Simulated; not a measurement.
# BeGa3: a listed cell, distorted in several ways, part 2 of 2

A set of self-consistent runs on BeGa3 under random distortions, further strains and shifts, distortions that keep the symmetry, other functionals, to map its energy surface near the listed cell.

DFT PBE, scalar-relativistic, plane waves, PAW.

## Step 5: A change within the space group

What differs from the listed cell: strain xx, yy, zz, yz, xz, xy = +3.8, +3.8, +5.3, +0.0, +0.0, +0.0 %.

The input, input.yaml:

```yaml
crystal:
  lattice:
    - [-2.1205009844, 2.1205009844, 3.9901508447]
    - [2.1205009844, -2.1205009844, 3.9901508447]
    - [2.1205009844, 2.1205009844, -3.9901508447]
  atoms:
    - { symbol: Be, position: [0.0, 0.0, 0.0] }
    - { symbol: Ga, position: [0.75, 0.25, 0.5] }
    - { symbol: Ga, position: [0.25, 0.75, 0.5] }
    - { symbol: Ga, position: [0.5, 0.5, 0.0] }
basis:
  ecutwfc: 420
kpoints:
  mp_grid: { grid: [14, 14, 14] }
hamiltonian:
  xc: pbe
scf:
  occupations: { method: gaussian, width: 0.1 }
output:
  forces: true
  stress: true
  eigenvalues: true
```

Log:

```text
Warning: RAYON_NUM_THREADS=1 ignored (pool sized by the plan → 1); use --threads N
Engine: dft, x86_64-unknown-linux-gnu
Pseudopotentials: kind: paw
Pseudopotential: Be, paw, valence charge 2, recommended cutoff 420 eV (normal), Be.paw
Pseudopotential: Ga, paw, valence charge 13, recommended cutoff 420 eV (normal), Ga.paw
Functional definition: PBE
  parameter kappa = 0.804
  parameter beta = 0.06672455060314922
  exchange = pbe_x(kappa = kappa, mu = beta*pi^2/3)
  correlation = pbe_c(beta = beta)
Crystal: 4 atoms, lattice volume = 71.767 Å³
Basis set: ecut = 420 eV, 1389 PW (Γ), exchange–correlation on 72×72×72 points (8 copies of the dense FFT grid, shifted against one another)
Bands: 25, of which v1, the nominal top of the filled ones, is band 21 counted from 1 (20 counted from 0)
Symmetry: 16 space group operations
Space group: I4/mmm (ITA 139), of the structure as read, at distance tolerance 4.2e-5 Å
k-points: 244 of 2744
Non-local potential: Be, projectors of the file, l = 0: 2, l = 1: 2, l = 2: 1
Non-local potential: Ga, projectors of the file, l = 0: 2, l = 1: 2, l = 2: 3, l = 3: 1
PAW form: soft (Blöchl's): semilocal exchange-correlation on the pseudo side does not see the compensation charge
PAW one-centre angular grid: Be, 110 points (default); XC on 64 Gauss nodes
PAW one-centre angular grid: Ga, 590 points (default); XC on 64 Gauss nodes
Initial density: superposition of atomic densities (neutral atoms: chi_scale 0, normalization atom), corrected by the library's trained network
Initial wavefunctions: pseudopotential atomic-orbital guess
Functional: x = pbe(κ = 0.804, μ = 0.2195149727645171), c = pbe(β = 0.06672455060314922)
SCF iter   1: F=—  HF=-11440.562081 eV  |F-HF|=—  |Δ(HF+E_count)|=         —  Δρ=1.60e-3  dr2=1.21e-3  ethr=1.77e-3  ⟨swp⟩=5.3  Hψ=25448  notcnv=0
preconditioner: auto → Kerker (q_TF=auto, 2.485 Å⁻¹)  [metal: Δε(μ)=0.018 eV  Ē_g=14.655 eV  σ=0.100 eV  W_gap=0.10  n_scr=14 (ndim 8)  ℏωp=28.1 eV  f_vac=0.000  D(μ)=1.46/eV (n_scr^D=10)]
SCF iter   2: F=—  HF=-11440.560879 eV  |F-HF|=—  |Δ(HF+E_count)|=   1.20e-3  Δρ=7.15e-4  dr2=4.29e-4  ethr=2.94e-6  ⟨swp⟩=2.0  Hψ=12299  notcnv=0
SCF iter   3: F=—  HF=-11440.560863 eV  |F-HF|=—  |Δ(HF+E_count)|=   1.54e-5  Δρ=4.96e-4  dr2=1.81e-4  ethr=1.05e-6  ⟨swp⟩=2.0  Hψ=9984  notcnv=0
SCF iter   4: F=—  HF=-11440.560849 eV  |F-HF|=—  |Δ(HF+E_count)|=   1.41e-5  Δρ=1.05e-4  dr2=1.34e-5  ethr=4.41e-7  ⟨swp⟩=2.0  Hψ=7225  notcnv=0
SCF iter   5: F=—  HF=-11440.560850 eV  |F-HF|=—  |Δ(HF+E_count)|=   1.22e-6  Δρ=3.46e-5  dr2=1.41e-6  ethr=3.27e-8  ⟨swp⟩=2.0  Hψ=7044  notcnv=0
SCF iter   6: F=—  HF=-11440.560850 eV  |F-HF|=—  |Δ(HF+E_count)|=   6.53e-8  Δρ=1.77e-5  dr2=1.60e-7  ethr=3.45e-9  ⟨swp⟩=2.0  Hψ=11031  notcnv=0
SCF iter   7: F=-11440.560850 eV  HF=-11440.560850 eV  |F-HF|=5.60e-9  |Δ(HF+E_count)|=   2.31e-7  Δρ=7.54e-6  dr2=3.63e-8  ethr=2.44e-10  ⟨swp⟩=5.4  Hψ=25169  notcnv=0
SCF 1 converged in 7 iterations: F = -11440.560850 eV  dr2 = 3.63e-8
SCF converged after 7 iterations
Free energy (F): -11440.560850 eV
Harris-Foulkes:  -11440.560850 eV  (|F-HF|=5.60e-9)
Internal energy: -11440.553540 eV  (E = F + TS)
E sigma→0 (E₀):  -11440.557195 eV
Entropy (-TS):   -0.007310 eV (-1.828 meV/atom)
Fermi energy:    8.338678 eV
--- Per-component energies (eV) ---
  E_band       = -147.310726
  E_kinetic    = 357.088575
  E_local      = -5889.447249  (includes V_loc(G=0)·N_el)
  E_nonlocal   = 1272.253702
  E_hartree    = 2762.502967
  E_xc         = -224.391504
  E_vxc        = -190.710055  (∫ρ·V_xc dr)
  E_paw        = -6017.795778  (= ΣΔE_a)
  E_vpaw       = -1221.495119  (= ΣTr[D̂ρ^β])
  E_aug_tail   = -0.000343  (compensation charges beyond the density's cutoff)
  E_ewald      = -3700.763910
  E_smearing   = -0.007310  (= −TS)
  E_closure    = -0.000000  (closes the sum)
  Σ components = -11440.560850   (vs F -11440.560850, Δ=0.00e0)
--- Forces (eV/Å), atoms counted from 1 ---
  atom   1  Be     0.00000000     0.00000000    -0.00000000
  atom   2  Ga     0.00000000     0.00000000     0.00000000
  atom   3  Ga     0.00000000    -0.00000000     0.00000000
  atom   4  Ga     0.00000000     0.00000000     0.00000000
  max |Σ_I F_I| component: 8.67e-19 eV/Å
--- Stress (GPa, compression-positive) ---
       -6.088419       0.000000       0.000000
        0.000000      -6.088419      -0.000000
        0.000000       0.000000      -4.933043
  P = ⅓ Tr σ = -5.7033 GPa (-57.033 kbar)
--- Band table (eV; the first three rows and the last of 244) ---
  k-point 0: bands = ["-6.6064", "-6.5686", "-6.5263", "-6.5263", "-6.5250", "-6.4623", "-6.4617", "-6.4617", "-6.3899", "-6.3598", "-6.3296", "-6.3146", "-6.2915", "-6.2915", "-6.2520", "-2.1990", "6.6578", "7.0646", "7.1501", "8.3070", "8.3070", "8.5560", "8.5560", "9.6735", "9.7708"]
  k-point 1: bands = ["-6.5999", "-6.5638", "-6.5393", "-6.5252", "-6.5057", "-6.4779", "-6.4660", "-6.4402", "-6.3877", "-6.3601", "-6.3326", "-6.3180", "-6.2973", "-6.2959", "-6.2576", "-2.1161", "6.4257", "6.7440", "6.9154", "7.7127", "7.9187", "8.4974", "9.1249", "10.1496", "10.5191"]
  k-point 2: bands = ["-6.5848", "-6.5477", "-6.5470", "-6.5223", "-6.4880", "-6.4806", "-6.4766", "-6.4138", "-6.3827", "-6.3610", "-6.3440", "-6.3268", "-6.3130", "-6.3112", "-6.2670", "-1.8669", "5.5701", "6.3857", "6.7394", "7.0252", "7.1193", "8.5538", "10.2480", "10.5131", "11.2050"]
  k-point 243: bands = ["-6.6166", "-6.6166", "-6.6098", "-6.5745", "-6.5249", "-6.4598", "-6.4203", "-6.3699", "-6.3699", "-6.3671", "-6.3331", "-6.2756", "-6.2719", "-6.2719", "-6.2522", "-0.2612", "0.5787", "5.8780", "5.8780", "5.9403", "7.5242", "13.3168", "13.9885", "13.9885", "14.0641"]
```

Run time: 9.2 s. Hardware: 1 thread of an x86-64 CPU, shared host; peak memory 0.63 GiB.

## Step 6: A random distortion, cell strained

What differs from the listed cell: strain xx, yy, zz, yz, xz, xy = +4.2, -1.2, +0.5, +2.9, +1.1, -0.7 %; atoms moved by 0.15 Å root mean square, at most 0.21 Å.

The input, input.yaml:

```yaml
crystal:
  lattice:
    - [-2.1021195404, 2.1428703064, 3.848926405]
    - [2.1828611308, -1.9227073216, 3.7737620614]
    - [2.075102884, 1.8956906652, -3.7302329554]
  atoms:
    - { symbol: Be, position: [-0.0136504441, -0.0003725353, -0.0049006175] }
    - { symbol: Ga, position: [0.7761643054, 0.2415761726, 0.4896189115] }
    - { symbol: Ga, position: [0.2848179676, 0.7780040785, 0.5336241571] }
    - { symbol: Ga, position: [0.4526694901, 0.4807936032, -0.0183424511] }
basis:
  ecutwfc: 420
kpoints:
  mp_grid: { grid: [10, 10, 12] }
hamiltonian:
  xc: pbe
scf:
  occupations: { method: gaussian, width: 0.1 }
output:
  forces: true
  stress: true
  eigenvalues: true
  populations: true
```

Log:

```text
Warning: RAYON_NUM_THREADS=1 ignored (pool sized by the plan → 1); use --threads N
[... 9 set-up lines as earlier in the session ...]
Crystal: 4 atoms, lattice volume = 65.474 Å³
Basis set: ecut = 420 eV, 1273 PW (Γ), exchange–correlation on 72×64×64 points (8 copies of the dense FFT grid, shifted against one another)
Bands: 25, of which v1, the nominal top of the filled ones, is band 21 counted from 1 (20 counted from 0)
Symmetry: 1 space group operations
Space group: P1 (ITA 1), of the structure as read, at distance tolerance 4.0e-5 Å
k-points: 604 of 1200 (time reversal used)
[... 8 set-up lines as earlier in the session ...]
SCF iter   1: F=—  HF=-11440.489036 eV  |F-HF|=—  |Δ(HF+E_count)|=         —  Δρ=1.71e-3  dr2=2.12e-3  ethr=1.77e-3  ⟨swp⟩=5.1  Hψ=62767  notcnv=0
preconditioner: auto → Kerker (q_TF=auto, 2.524 Å⁻¹)  [metal: Δε(μ)=0.004 eV  Ē_g=15.005 eV  σ=0.100 eV  W_gap=0.02  n_scr=14 (ndim 8)  ℏωp=29.4 eV  f_vac=0.000  D(μ)=1.40/eV (n_scr^D=10)]
SCF iter   2: F=—  HF=-11440.487208 eV  |F-HF|=—  |Δ(HF+E_count)|=   1.83e-3  Δρ=9.00e-4  dr2=6.90e-4  ethr=5.17e-6  ⟨swp⟩=2.0  Hψ=29950  notcnv=0
SCF iter   3: F=—  HF=-11440.487095 eV  |F-HF|=—  |Δ(HF+E_count)|=   1.13e-4  Δρ=5.82e-4  dr2=2.85e-4  ethr=1.68e-6  ⟨swp⟩=2.0  Hψ=24177  notcnv=0
SCF iter   4: F=—  HF=-11440.487070 eV  |F-HF|=—  |Δ(HF+E_count)|=   2.53e-5  Δρ=1.78e-4  dr2=2.80e-5  ethr=6.95e-7  ⟨swp⟩=2.0  Hψ=17671  notcnv=0
SCF iter   5: F=—  HF=-11440.487053 eV  |F-HF|=—  |Δ(HF+E_count)|=   1.64e-5  Δρ=4.38e-5  dr2=1.50e-6  ethr=6.83e-8  ⟨swp⟩=2.0  Hψ=27320  notcnv=0
SCF iter   6: F=—  HF=-11440.487053 eV  |F-HF|=—  |Δ(HF+E_count)|=   3.19e-7  Δρ=1.53e-5  dr2=1.32e-7  ethr=3.67e-9  ⟨swp⟩=2.0  Hψ=26702  notcnv=0
SCF iter   7: F=-11440.487053 eV  HF=-11440.487053 eV  |F-HF|=1.16e-7  |Δ(HF+E_count)|=   3.52e-8  Δρ=1.06e-5  dr2=5.87e-8  ethr=2.44e-10  ⟨swp⟩=5.2  Hψ=60899  notcnv=0
SCF 1 converged in 7 iterations: F = -11440.487053 eV  dr2 = 5.87e-8
SCF converged after 7 iterations
Free energy (F): -11440.487053 eV
Harris-Foulkes:  -11440.487053 eV  (|F-HF|=1.16e-7)
Internal energy: -11440.480041 eV  (E = F + TS)
E sigma→0 (E₀):  -11440.483547 eV
Entropy (-TS):   -0.007012 eV (-1.753 meV/atom)
Fermi energy:    9.527777 eV
--- Per-component energies (eV) ---
  E_band       = -108.238453
  E_kinetic    = 361.955456
  E_local      = -5762.256227  (includes V_loc(G=0)·N_el)
  E_nonlocal   = 1272.641635
  E_hartree    = 2717.475178
  E_xc         = -226.696067
  E_vxc        = -193.919373  (∫ρ·V_xc dr)
  E_paw        = -6017.981085  (= ΣΔE_a)
  E_vpaw       = -1221.597309  (= ΣTr[D̂ρ^β])
  E_aug_tail   = -0.000351  (compensation charges beyond the density's cutoff)
  E_ewald      = -3785.618581
  E_smearing   = -0.007012  (= −TS)
  E_closure    = -0.000000  (closes the sum)
  Σ components = -11440.487053   (vs F -11440.487053, Δ=0.00e0)
--- Forces (eV/Å), atoms counted from 1 ---
  atom   1  Be    -0.08924861    -0.04595612     0.16941809
  atom   2  Ga     0.18480405    -0.02462159    -0.92289571
  atom   3  Ga    -0.22329610    -0.12234445    -0.51592801
  atom   4  Ga     0.12774979     0.19291122     1.26939435
  max |Σ_I F_I| component: 1.13e-5 eV/Å
--- Stress (GPa, compression-positive) ---
        0.007930      -0.035772       0.805799
       -0.035772      -0.450379       1.126057
        0.805799       1.126057       0.884227
  P = ⅓ Tr σ = 0.1473 GPa (1.473 kbar)
--- Band table (eV; the first three rows and the last of 604) ---
  k-point 0: bands = ["-5.6713", "-5.6626", "-5.6511", "-5.6020", "-5.5466", "-5.5197", "-5.4362", "-5.4219", "-5.3755", "-5.3244", "-5.2927", "-5.2740", "-5.2407", "-5.2112", "-5.1939", "-1.8401", "7.8063", "8.1566", "8.2821", "8.7617", "8.8739", "10.0103", "10.4099", "10.7104", "11.0299"]
  k-point 1: bands = ["-5.6744", "-5.6535", "-5.6404", "-5.6016", "-5.5459", "-5.5121", "-5.4325", "-5.4227", "-5.3695", "-5.3293", "-5.2961", "-5.2787", "-5.2449", "-5.2225", "-5.1992", "-1.7199", "7.0007", "7.7296", "8.0218", "8.5889", "9.2216", "9.9945", "10.3192", "11.2444", "11.9307"]
  k-point 2: bands = ["-5.6785", "-5.6347", "-5.6163", "-5.5923", "-5.5514", "-5.4924", "-5.4422", "-5.3978", "-5.3634", "-5.3413", "-5.3078", "-5.2921", "-5.2609", "-5.2430", "-5.2078", "-1.3580", "5.9794", "6.7681", "7.6174", "8.2217", "8.6269", "10.2762", "10.7757", "11.8189", "12.6607"]
  k-point 603: bands = ["-5.7268", "-5.7030", "-5.6764", "-5.6202", "-5.5953", "-5.4675", "-5.4199", "-5.3634", "-5.3416", "-5.3182", "-5.3072", "-5.2310", "-5.2168", "-5.2088", "-5.1829", "-0.0078", "1.6805", "6.2239", "6.5882", "7.1464", "8.7848", "14.4166", "14.9726", "15.5127", "15.7808"]
--- Löwdin populations: 4 sites ---
  site symbol       q [e]
     0     Be      0.6270
     1     Ga     13.3785
     2     Ga     13.3764
     3     Ga     13.2881
  spilling = 0.008048 (of n_electrons = 41.000000)
```

Wall time 46 s (1 thread of an x86-64 CPU, shared host); peak memory 0.98 GiB.

Site by site:

| atom | Löwdin electrons |
| --- | --- |
| Be1 | 0.63 |
| Ga2 | 13.38 |
| Ga3 | 13.38 |
| Ga4 | 13.29 |

The Löwdin counts miss 0.33 of the 41 electrons, which the atomic orbitals do not span, so they are no charges.

## Step 7: Functional and cell changed: r2SCAN

The change: strain xx, yy, zz, yz, xz, xy = -1.5, -1.5, -1.5, +0.0, +0.0, +0.0 %.

The input, input.yaml:

```yaml
crystal:
  lattice:
    - [-2.0132313706, 2.0132313706, 3.734317514]
    - [2.0132313706, -2.0132313706, 3.734317514]
    - [2.0132313706, 2.0132313706, -3.734317514]
  atoms:
    - { symbol: Be, position: [0.0, 0.0, 0.0] }
    - { symbol: Ga, position: [0.75, 0.25, 0.5] }
    - { symbol: Ga, position: [0.25, 0.75, 0.5] }
    - { symbol: Ga, position: [0.5, 0.5, 0.0] }
basis:
  ecutwfc: 500
kpoints:
  mp_grid: { grid: [14, 14, 14] }
hamiltonian:
  xc: r2scan
scf:
  occupations: { method: gaussian, width: 0.1 }
output:
  forces: true
  stress: true
  eigenvalues: true
```

Log:

```text
Warning: RAYON_NUM_THREADS=1 ignored (pool sized by the plan → 1); use --threads N
[... 2 set-up lines as earlier in the session ...]
Pseudopotential: Be, paw, valence charge 2, recommended cutoff 500 eV (meta_gga), Be.paw
Pseudopotential: Ga, paw, valence charge 13, recommended cutoff 500 eV (meta_gga), Ga.paw
Functional definition: r2SCAN
  parameter k0 = 0.174
  parameter k1 = 0.065
  parameter a1 = 4.9479
  exchange = r2scan_x(k0 = k0, k1 = k1, a1 = a1)
  correlation = r2scan_c
Crystal: 4 atoms, lattice volume = 60.542 Å³
Basis set: ecut = 500 eV, 1557 PW (Γ), exchange–correlation on 144×144×144 points (64 copies of the dense FFT grid, shifted against one another)
Bands: 25, of which v1, the nominal top of the filled ones, is band 21 counted from 1 (20 counted from 0)
[... 2 set-up lines as earlier in the session ...]
k-points: 244 of 2744
[... 3 set-up lines as earlier in the session ...]
PAW frozen core: Be, regenerated for the run's functional (the file was generated under x = pbe(κ = 0.804, μ = 0.2195149727645171), c = pbe(β = 0.06672455060314922))
PAW frozen core: Ga, regenerated for the run's functional (the file was generated under x = pbe(κ = 0.804, μ = 0.2195149727645171), c = pbe(β = 0.06672455060314922))
PAW one-centre angular grid: Be, 302 points (default); XC on 255 of its mesh's 2635 points in the sphere
PAW one-centre angular grid: Ga, 590 points (default); XC on 160 Gauss nodes
[... 2 set-up lines as earlier in the session ...]
Functional: x = r2scan, c = r2scan; τ floored in thin density (d = 2e-4 eV/Å³)
SCF iter   1: F=—  HF=-11462.816352 eV  |F-HF|=—  |Δ(HF+E_count)|=         —  Δρ=1.18e-2  dr2=5.28e-2  dr2_τ=1.11e-2  ethr=1.77e-3  ⟨swp⟩=5.2  Hψ=25550  notcnv=0
preconditioner: auto → Kerker (q_TF=auto, 2.557 Å⁻¹)  [metal: Δε(μ)=0.004 eV  Ē_g=16.230 eV  σ=0.100 eV  W_gap=0.02  n_scr=14 (ndim 8)  ℏωp=30.6 eV  f_vac=0.000  D(μ)=1.43/eV (n_scr^D=10)]
SCF iter   2: F=—  HF=-11462.829903 eV  |F-HF|=—  |Δ(HF+E_count)|=   1.36e-2  Δρ=3.65e-3  dr2=6.61e-3  dr2_τ=1.12e-4  ethr=1.29e-4  ⟨swp⟩=2.0  Hψ=14066  notcnv=0  defer=86
SCF iter   3: F=—  HF=-11462.828542 eV  |F-HF|=—  |Δ(HF+E_count)|=   1.36e-3  Δρ=2.99e-3  dr2=4.00e-3  dr2_τ=2.18e-5  ethr=1.61e-5  ⟨swp⟩=2.0  Hψ=9616  notcnv=0  defer=86
SCF iter   4: F=—  HF=-11462.827568 eV  |F-HF|=—  |Δ(HF+E_count)|=   9.74e-4  Δρ=3.69e-4  dr2=1.03e-4  dr2_τ=2.58e-6  ethr=9.75e-6  ⟨swp⟩=2.0  Hψ=7362  notcnv=0  defer=86
SCF iter   5: F=—  HF=-11462.827606 eV  |F-HF|=—  |Δ(HF+E_count)|=   3.83e-5  Δρ=9.80e-5  dr2=8.52e-6  dr2_τ=5.84e-7  ethr=2.50e-7  ⟨swp⟩=2.5  Hψ=11085  notcnv=0  defer=86
SCF iter   6: F=—  HF=-11462.827607 eV  |F-HF|=—  |Δ(HF+E_count)|=   1.49e-6  Δρ=2.86e-5  dr2=5.60e-7  dr2_τ=5.84e-9  ethr=2.08e-8  ⟨swp⟩=2.0  Hψ=7372  notcnv=0  defer=86
SCF iter   7: F=—  HF=-11462.827608 eV  |F-HF|=—  |Δ(HF+E_count)|=   5.31e-7  Δρ=9.15e-6  dr2=1.00e-7  dr2_τ=1.79e-10  ethr=2.44e-10  ⟨swp⟩=6.3  Hψ=28647  notcnv=0
SCF iter   8: F=-11462.827608 eV  HF=-11462.827608 eV  |F-HF|=2.44e-8  |Δ(HF+E_count)|=   2.85e-8  Δρ=5.06e-6  dr2=1.68e-8  dr2_τ=1.16e-10  ethr=2.44e-10  ⟨swp⟩=4.2  Hψ=22348  notcnv=0
SCF 1 converged in 8 iterations: F = -11462.827608 eV  dr2 = 1.68e-8
SCF converged after 8 iterations
Free energy (F): -11462.827608 eV
Harris-Foulkes:  -11462.827608 eV  (|F-HF|=2.44e-8)
Internal energy: -11462.820164 eV  (E = F + TS)
E sigma→0 (E₀):  -11462.823886 eV
Entropy (-TS):   -0.007444 eV (-1.861 meV/atom)
Fermi energy:    10.560621 eV
--- Per-component energies (eV) ---
  E_band       = -89.826772
  E_kinetic    = 362.387065
  E_local      = -5552.077567  (includes V_loc(G=0)·N_el)
  E_nonlocal   = 1279.722934
  E_hartree    = 2637.535329
  E_xc         = -205.945013
  E_vxc        = -201.885443  (∫ρ·V_xc dr)
  E_paw        = -6065.509258  (= ΣΔE_a)
  E_vpaw       = -1264.087351  (= ΣTr[D̂ρ^β])
  E_aug_tail   = -0.000147  (compensation charges beyond the density's cutoff)
  E_vtau       = 11.041193  (kinetic-family band-sum trace: ∫τ·v_τ [+ j·A + Jᵃ·Aᵃ] dr)
  E_ewald      = -3916.962271
  E_core_change = -1.971237  (= ΣΔE_core)
  E_smearing   = -0.007444  (= −TS)
  E_closure    = 0.000000  (closes the sum)
  Σ components = -11462.827608   (vs F -11462.827608, Δ=0.00e0)
--- Forces (eV/Å), atoms counted from 1 ---
  atom   1  Be     0.00000000     0.00000000     0.00000000
  atom   2  Ga     0.00000000     0.00000000     0.00000000
  atom   3  Ga     0.00000000     0.00000000     0.00000000
  atom   4  Ga     0.00000000     0.00000000     0.00000000
  max |Σ_I F_I| component: 1.30e-18 eV/Å
--- Stress (GPa, compression-positive) ---
       -1.729223       0.000000       0.000000
        0.000000      -1.729223      -0.000000
        0.000000      -0.000000       3.207680
  P = ⅓ Tr σ = -0.0836 GPa (-0.836 kbar)
--- Band table (eV; the first three rows and the last of 244) ---
  k-point 0: bands = ["-5.2986", "-5.2651", "-5.1891", "-5.1891", "-5.1770", "-5.0970", "-5.0817", "-5.0817", "-4.9649", "-4.9073", "-4.8560", "-4.8308", "-4.8062", "-4.8062", "-4.7360", "-2.0323", "8.2990", "10.1170", "10.1170", "10.1475", "10.2281", "10.4593", "10.4593", "11.8645", "11.9131"]
  k-point 1: bands = ["-5.2896", "-5.2570", "-5.2054", "-5.1881", "-5.1498", "-5.1151", "-5.0892", "-5.0530", "-4.9610", "-4.9081", "-4.8606", "-4.8366", "-4.8163", "-4.8129", "-4.7447", "-1.9339", "8.4019", "8.8452", "9.4062", "9.5447", "9.6551", "10.9628", "11.6332", "12.7619", "12.8938"]
  k-point 2: bands = ["-5.2705", "-5.2294", "-5.2171", "-5.1858", "-5.1296", "-5.1080", "-5.1074", "-5.0087", "-4.9525", "-4.9106", "-4.8779", "-4.8520", "-4.8435", "-4.8353", "-4.7604", "-1.6372", "7.7745", "8.2525", "8.5628", "8.7427", "8.8420", "11.3946", "12.4561", "13.3398", "14.2654"]
  k-point 243: bands = ["-5.3282", "-5.3282", "-5.3245", "-5.2334", "-5.2029", "-5.0698", "-5.0267", "-4.9320", "-4.9224", "-4.9224", "-4.8564", "-4.7795", "-4.7765", "-4.7765", "-4.7363", "0.4151", "1.2780", "7.0863", "7.0863", "8.3203", "9.8480", "16.5420", "17.4149", "17.4186", "17.4186"]
```

It took 18 s on 1 thread of an x86-64 CPU, shared host; peak memory 0.83 GiB.

## Step 8: Summary of results

The summary covers parts 1 to 2.

| step | case | energy (meV/atom) | pressure (GPa) | largest force (eV/Å) | gap on the mesh (eV) |
| --- | --- | --- | --- | --- | --- |
| 2 | a distortion of lower symmetry | +0.0 | -0.6 | 0.56 | 0.00 |
| 3 | a distortion that keeps the symmetry | -2.4* | -2.3 | 0.00 | 0.00 |
| 4 | a distortion that keeps the symmetry | +68.4 | 9.6 | 0.00 | 0.00 |
| 5 | a change within the space group | +34.3* | -5.7 | 0.00 | 0.00 |
| 6 | a random distortion, cell strained | +52.7* | 0.1 | 1.29 | 0.00 |
| 7 | functional and cell changed: r2SCAN | n/a | -0.1 | 0.00 | 0.00 |

Energies are counted from step 2, with the smearing taken to zero; a star marks another k mesh, which can shift energies by itself, so starred rows don't rank against the others. Other atoms or functionals have another zero of energy (n/a). A gap of 0.00 means none on the mesh at this level.

In words: Among the distorted cells of the listed formula and level the largest force, 1.29 eV/Å, acts on Ga4 in step 6. The pressure is 9.6 GPa in the smallest cell and -5.7 GPa in the largest; between them shape and moved atoms count too. The distorted cells of the listed formula and level show no gap on the mesh.
